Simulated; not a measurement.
# K: a listed cell, distorted in several ways

How do energy, forces, pressure and gap of K change under moves of single atoms, random distortions, further strains and shifts, swapped elements, other functionals? Each case is one self-consistent run.

Program: an electronic-structure code. Level of theory: DFT PBE, scalar-relativistic, plane waves, PAW. These are calculated values, not measurements.

1 further run of the same task is left out (it didn't finish).

## 1. Starting point

It takes space group P6_3/mmc (No. 194, hexagonal). The conventional cell has a = 4.762 Å, b = 4.762 Å, c = 7.830 Å, α = 90.00°, β = 90.00°, γ = 120.00°.

As a file:

```
CELL_PARAMETERS angstrom
4.76240 0.00000 0.00000
-2.38120 4.12436 0.00000
0.00000 0.00000 7.82997
ATOMIC_POSITIONS crystal
K 0.33333 0.66667 0.25000
K 0.66667 0.33333 0.75000
```

The structure comes from the Materials Project (structure only).

## 2. Another functional, on a distorted cell: LDA

Against the listed cell: strain xx, yy, zz, yz, xz, xy = +2.5, +2.5, -3.5, +0.0, +0.0, +0.0 %.

The input, input.yaml:

```yaml
crystal:
  lattice:
    - [4.8794557146, 0.0, 0.0]
    - [-2.4397278573, 4.2257326054, 0.0]
    - [0.0, 0.0, 7.5526337358]
  atoms:
    - { symbol: K, position: [0.33333333, 0.66666667, 0.25] }
    - { symbol: K, position: [0.66666667, 0.33333333, 0.75] }
basis:
  ecutwfc: 420
kpoints:
  mp_grid: { grid: [12, 12, 6] }
hamiltonian:
  xc: lda
scf:
  occupations: { method: gaussian, width: 0.1 }
output:
  forces: true
  stress: true
  eigenvalues: true
```

The run is started by

```
$ dft run input.yaml --threads 1 --pin off --max-ram 1331MiB --backend cpu --events-out ev --progress --plain --runs-dir out
```

The program printed, cut to the lines that bear on the results:

```text
Warning: RAYON_NUM_THREADS=1 ignored (pool sized by the plan → 1); use --threads N
[...]
Pseudopotentials: kind: paw
Pseudopotential: K, paw, valence charge 9, recommended cutoff 420 eV (normal), K.paw
Functional definition: SPW92
[...]
Crystal: 2 atoms, lattice volume = 155.730 Å³
Basis set: ecut = 420 eV, 2995 PW (Γ)
Bands: 13, of which v1, the nominal top of the filled ones, is band 9 counted from 1 (8 counted from 0)
Symmetry: 24 space group operations
Space group: P63/mmc (ITA 194), of the structure as read, at distance tolerance 5.4e-5 Å
k-points: 76 of 864
[...]
SCF iter   1: F=—  HF=-2992.447346 eV  |F-HF|=—  |Δ(HF+E_count)|=         —  Δρ=3.08e-3  dr2=4.81e-3  ethr=1.77e-3  ⟨swp⟩=6.3  Hψ=6587  notcnv=0
[...]
SCF iter   6: F=-2992.446690 eV  HF=-2992.446690 eV  |F-HF|=5.49e-9  |Δ(HF+E_count)|=   1.20e-7  Δρ=3.19e-6  dr2=2.40e-8  ethr=5.56e-10  ⟨swp⟩=6.3  Hψ=5249  notcnv=0
[...]
SCF converged after 6 iterations
Free energy (F): -2992.446690 eV
[...]
E sigma→0 (E₀):  -2992.443023 eV
Entropy (-TS):   -0.007335 eV (-3.667 meV/atom)
Fermi energy:    1.337545 eV
[...]
--- Forces (eV/Å), atoms counted from 1 ---
  atom   1  K      0.00000000     0.00000000     0.00000000
  atom   2  K      0.00000000    -0.00000000     0.00000000
[...]
--- Stress (GPa, compression-positive) ---
       -0.641158      -0.000000       0.000000
       -0.000000      -0.641158       0.000000
        0.000000       0.000000      -0.468462
  P = ⅓ Tr σ = -0.5836 GPa (-5.836 kbar)
--- Band table (eV; the first three rows and the last of 76) ---
  k-point 0: bands = ["-30.5577", "-30.5539", "-14.2652", "-14.2141", "-14.2141", "-14.2034", "-14.2034", "-14.2010", "-0.7387", "1.7861", "2.0874", "5.1765", "5.1765"]
[...]
```

Run time: 12 s. Hardware: 1 thread of an x86-64 CPU, shared host; peak memory 0.44 GiB.

## 3. A random distortion, cell strained

What differs from the listed cell: strain xx, yy, zz, yz, xz, xy = -2.6, +1.1, -0.3, +0.2, -0.9, -0.3 %; atoms moved by 0.15 Å root mean square, at most 0.15 Å.

The input, input.yaml:

```yaml
crystal:
  lattice:
    - [4.6400976906, -0.0166207621, -0.0426234444]
    - [-2.3344428475, 4.1794777574, 0.0306740102]
    - [-0.0700782433, 0.0177740349, 7.8087520977]
  atoms:
    - { symbol: K, position: [0.3164137441, 0.6720808487, 0.2647101433] }
    - { symbol: K, position: [0.6835862559, 0.3279191513, 0.7352898567] }
basis:
  ecutwfc: 420
kpoints:
  mp_grid: { grid: [10, 10, 6] }
hamiltonian:
  xc: pbe
scf:
  occupations: { method: gaussian, width: 0.1 }
output:
  forces: true
  stress: true
  eigenvalues: true
  populations: true
```

The run is started by

```
$ dft run input.yaml --threads 1 --pin off --max-ram 1331MiB --backend cpu --events-out ev --progress --plain --runs-dir out
```

The program printed, cut to the lines that bear on the results:

```text
Warning: RAYON_NUM_THREADS=1 ignored (pool sized by the plan → 1); use --threads N
[...]
[... 2 set-up lines as earlier in the session ...]
Functional definition: PBE
[...]
Crystal: 2 atoms, lattice volume = 151.120 Å³
Basis set: ecut = 420 eV, 2939 PW (Γ), exchange–correlation on 64×64×108 points (8 copies of the dense FFT grid, shifted against one another)
Bands: 13, of which v1, the nominal top of the filled ones, is band 9 counted from 1 (8 counted from 0)
Symmetry: 2 space group operations
Space group: P-1 (ITA 2), of the structure as read, at distance tolerance 5.3e-5 Å
k-points: 304 of 600
[...]
SCF iter   1: F=—  HF=-3075.561085 eV  |F-HF|=—  |Δ(HF+E_count)|=         —  Δρ=3.73e-4  dr2=4.38e-4  ethr=1.77e-3  ⟨swp⟩=6.3  Hψ=26212  notcnv=0
[...]
SCF iter   6: F=-3075.560391 eV  HF=-3075.560391 eV  |F-HF|=1.31e-8  |Δ(HF+E_count)|=   2.31e-7  Δρ=6.04e-6  dr2=9.84e-8  ethr=5.56e-10  ⟨swp⟩=3.4  Hψ=18567  notcnv=0
[...]
SCF converged after 6 iterations
Free energy (F): -3075.560391 eV
[...]
E sigma→0 (E₀):  -3075.556586 eV
Entropy (-TS):   -0.007610 eV (-3.805 meV/atom)
Fermi energy:    1.640573 eV
[...]
--- Forces (eV/Å), atoms counted from 1 ---
  atom   1  K      0.01094360     0.00772254    -0.08904311
  atom   2  K     -0.01094360    -0.00772254     0.08904311
[...]
--- Stress (GPa, compression-positive) ---
        0.039925       0.052781       0.004320
        0.052781      -0.082733      -0.010968
        0.004320      -0.010968      -0.078206
  P = ⅓ Tr σ = -0.0403 GPa (-0.403 kbar)
--- Band table (eV; the first three rows and the last of 304) ---
  k-point 0: bands = ["-30.4900", "-30.4863", "-14.0046", "-13.9530", "-13.9489", "-13.9423", "-13.9420", "-13.9415", "-0.4678", "1.9383", "2.1657", "5.5597", "5.7407"]
[...]
--- Löwdin populations: 2 sites ---
  site symbol       q [e]
     0      K      8.9684
     1      K      8.9684
  spilling = 0.003507 (of n_electrons = 18.000000)
```

Run time: 58 s. Hardware: 1 thread of an x86-64 CPU, shared host; peak memory 0.74 GiB.

Per atom:

| atom | Löwdin electrons |
| --- | --- |
| K1 | 8.97 |
| K2 | 8.97 |

## 4. One element swapped, cell strained: K → Li, first probe

What differs from the listed cell: Li takes all sites of K, and lengths are scaled by 0.778 as a first guess of the size; strain xx, yy, zz, yz, xz, xy = +0.4, +0.4, -2.6, +0.0, +0.0, +0.0 %.

The input, input.yaml:

```yaml
crystal:
  lattice:
    - [3.7228165813, 0.0, 0.0]
    - [-1.8614082907, 3.224053733, 0.0]
    - [0.0, 0.0, 5.9379455359]
  atoms:
    - { symbol: Li, position: [0.33333333, 0.66666667, 0.25] }
    - { symbol: Li, position: [0.66666667, 0.33333333, 0.75] }
basis:
  ecutwfc: 420
kpoints:
  mp_grid: { grid: [6, 6, 4] }
hamiltonian:
  xc: pbe
scf:
  occupations: { method: gaussian, width: 0.1 }
output:
  forces: true
  stress: true
  eigenvalues: true
```

The run is started by

```
$ dft run input.yaml --threads 1 --pin off --max-ram 1331MiB --backend cpu --events-out ev --progress --plain --runs-dir out
```

The program printed, cut to the lines that bear on the results:

```text
Warning: RAYON_NUM_THREADS=1 ignored (pool sized by the plan → 1); use --threads N
[...]
[... 1 set-up line as earlier in the session ...]
Pseudopotential: Li, paw, valence charge 3, recommended cutoff 420 eV (normal), Li.paw
[... 1 set-up line as earlier in the session ...]
[...]
Crystal: 2 atoms, lattice volume = 71.271 Å³
Basis set: ecut = 420 eV, 1387 PW (Γ), exchange–correlation on 50×50×80 points (8 copies of the dense FFT grid, shifted against one another)
Bands: 7, of which v1, the nominal top of the filled ones, is band 3 counted from 1 (2 counted from 0)
[... 1 set-up line as earlier in the session ...]
Space group: P63/mmc (ITA 194), of the structure as read, at distance tolerance 4.1e-5 Å
k-points: 21 of 144
[...]
SCF iter   1: F=—  HF=-408.945123 eV  |F-HF|=—  |Δ(HF+E_count)|=         —  Δρ=9.61e-4  dr2=8.81e-4  ethr=1.77e-3  ⟨swp⟩=4.1  Hψ=1008  notcnv=0
[...]
SCF iter   6: F=-408.945560 eV  HF=-408.945560 eV  |F-HF|=2.27e-13  |Δ(HF+E_count)|=  4.72e-11  Δρ=1.32e-8  dr2=5.38e-14  ethr=1.00e-12  ⟨swp⟩=1.4  Hψ=476  notcnv=0
[...]
SCF converged after 6 iterations
Free energy (F): -408.945560 eV
[...]
E sigma→0 (E₀):  -408.944257 eV
Entropy (-TS):   -0.002606 eV (-1.303 meV/atom)
Fermi energy:    -0.494956 eV
[...]
--- Forces (eV/Å), atoms counted from 1 ---
  atom   1  Li     0.00000000    -0.00000000    -0.00000000
  atom   2  Li     0.00000000     0.00000000     0.00000000
[...]
--- Stress (GPa, compression-positive) ---
       -2.960557       0.000000      -0.000000
        0.000000      -2.960557       0.000000
       -0.000000       0.000000      -3.214207
  P = ⅓ Tr σ = -3.0451 GPa (-30.451 kbar)
--- Band table (eV; the first three rows and the last of 21) ---
  k-point 0: bands = ["-47.9413", "-47.9396", "-3.1847", "-0.1379", "1.2522", "7.7722", "7.7722"]
[...]
```

Wall time 1.8 s (1 thread of an x86-64 CPU, shared host); peak memory 0.29 GiB.

## 5. One element swapped, cell strained: K → Li

Edit input.yaml of step 4 so:

```diff
@@ -11,3 +11,3 @@
 kpoints:
-  mp_grid: { grid: [6, 6, 4] }
+  mp_grid: { grid: [15, 15, 8] }
 hamiltonian:
```

The run is started by

```
$ dft run input.yaml --threads 1 --pin off --max-ram 1331MiB --backend cpu --events-out ev --progress --plain --runs-dir out
```

The program printed, cut to the lines that bear on the results:

```text
Warning: RAYON_NUM_THREADS=1 ignored (pool sized by the plan → 1); use --threads N
[...]
[... 3 set-up lines as earlier in the session ...]
[...]
Crystal: 2 atoms, lattice volume = 71.271 Å³
Basis set: ecut = 420 eV, 1387 PW (Γ), exchange–correlation on 50×50×80 points (8 copies of the dense FFT grid, shifted against one another)
Bands: 7, of which v1, the nominal top of the filled ones, is band 3 counted from 1 (2 counted from 0)
[... 2 set-up lines as earlier in the session ...]
k-points: 135 of 1800
[...]
SCF iter   1: F=—  HF=-408.938789 eV  |F-HF|=—  |Δ(HF+E_count)|=         —  Δρ=9.49e-4  dr2=8.25e-4  ethr=1.77e-3  ⟨swp⟩=4.0  Hψ=6386  notcnv=0
[...]
SCF iter   6: F=-408.939203 eV  HF=-408.939203 eV  |F-HF|=1.65e-12  |Δ(HF+E_count)|=  2.56e-10  Δρ=8.87e-8  dr2=4.05e-12  ethr=3.02e-12  ⟨swp⟩=1.3  Hψ=2911  notcnv=0
[...]
SCF converged after 6 iterations
Free energy (F): -408.939203 eV
[...]
E sigma→0 (E₀):  -408.935798 eV
Entropy (-TS):   -0.006811 eV (-3.406 meV/atom)
Fermi energy:    -0.393394 eV
[...]
--- Forces (eV/Å), atoms counted from 1 ---
  atom   1  Li    -0.00000000     0.00000000    -0.00000000
  atom   2  Li     0.00000000     0.00000000     0.00000000
[...]
--- Stress (GPa, compression-positive) ---
       -3.099358       0.000000      -0.000000
        0.000000      -3.099358       0.000000
       -0.000000       0.000000      -2.937585
  P = ⅓ Tr σ = -3.0454 GPa (-30.454 kbar)
--- Band table (eV; the first three rows and the last of 135) ---
  k-point 0: bands = ["-47.9422", "-47.9405", "-3.1846", "-0.1386", "1.2531", "7.7728", "7.7728"]
[...]
```

Wall time 6 s (1 thread of an x86-64 CPU, shared host); peak memory 0.36 GiB.

## 6. A random distortion, cell strained

Against the listed cell: strain xx, yy, zz, yz, xz, xy = +1.0, -1.7, +1.7, -3.0, -1.2, +1.4 %; atoms moved by 0.25 Å root mean square, at most 0.25 Å.

The input, input.yaml:

```yaml
crystal:
  lattice:
    - [4.8123059307, 0.0680546391, -0.0553866657]
    - [-2.347215919, 4.0219880391, -0.0960373452]
    - [-0.0910625665, -0.2348991396, 7.9632374319]
  atoms:
    - { symbol: K, position: [0.3422537457, 0.6192168371, 0.2493065109] }
    - { symbol: K, position: [0.6577462543, 0.3807831629, 0.7506934891] }
basis:
  ecutwfc: 420
kpoints:
  mp_grid: { grid: [10, 10, 6] }
hamiltonian:
  xc: pbe
scf:
  occupations: { method: gaussian, width: 0.1 }
output:
  forces: true
  stress: true
  eigenvalues: true
```

The run is started by

```
$ dft run input.yaml --threads 1 --pin off --max-ram 1331MiB --backend cpu --events-out ev --progress --plain --runs-dir out
```

The program printed, cut to the lines that bear on the results:

```text
Warning: RAYON_NUM_THREADS=1 ignored (pool sized by the plan → 1); use --threads N
[...]
[... 3 set-up lines as earlier in the session ...]
[...]
Crystal: 2 atoms, lattice volume = 155.242 Å³
Basis set: ecut = 420 eV, 3011 PW (Γ), exchange–correlation on 72×64×108 points (8 copies of the dense FFT grid, shifted against one another)
Bands: 13, of which v1, the nominal top of the filled ones, is band 9 counted from 1 (8 counted from 0)
[... 1 set-up line as earlier in the session ...]
Space group: P-1 (ITA 2), of the structure as read, at distance tolerance 5.4e-5 Å
k-points: 304 of 600
[...]
SCF iter   1: F=—  HF=-3075.559817 eV  |F-HF|=—  |Δ(HF+E_count)|=         —  Δρ=3.69e-4  dr2=3.29e-4  ethr=1.77e-3  ⟨swp⟩=6.3  Hψ=26208  notcnv=0
[...]
SCF iter   6: F=-3075.559334 eV  HF=-3075.559334 eV  |F-HF|=1.92e-9  |Δ(HF+E_count)|=   2.79e-7  Δρ=5.48e-6  dr2=6.05e-8  ethr=5.56e-10  ⟨swp⟩=3.7  Hψ=19315  notcnv=0
[...]
SCF converged after 6 iterations
Free energy (F): -3075.559334 eV
[...]
E sigma→0 (E₀):  -3075.555396 eV
Entropy (-TS):   -0.007876 eV (-3.938 meV/atom)
Fermi energy:    1.538561 eV
[...]
--- Forces (eV/Å), atoms counted from 1 ---
  atom   1  K     -0.02942221     0.01118446     0.00429986
  atom   2  K      0.02942221    -0.01118446    -0.00429986
[...]
--- Stress (GPa, compression-positive) ---
       -0.087701      -0.104515       0.015904
       -0.104515      -0.143924       0.028414
        0.015904       0.028414      -0.207349
  P = ⅓ Tr σ = -0.1463 GPa (-1.463 kbar)
--- Band table (eV; the first three rows and the last of 304) ---
  k-point 0: bands = ["-30.6167", "-30.6139", "-14.1260", "-14.0806", "-14.0723", "-14.0710", "-14.0703", "-14.0702", "-0.5334", "1.7942", "2.0071", "5.4557", "5.4657"]
[...]
```

It took 49 s on 1 thread of an x86-64 CPU, shared host; peak memory 0.76 GiB.

[end of part 1 of 2]
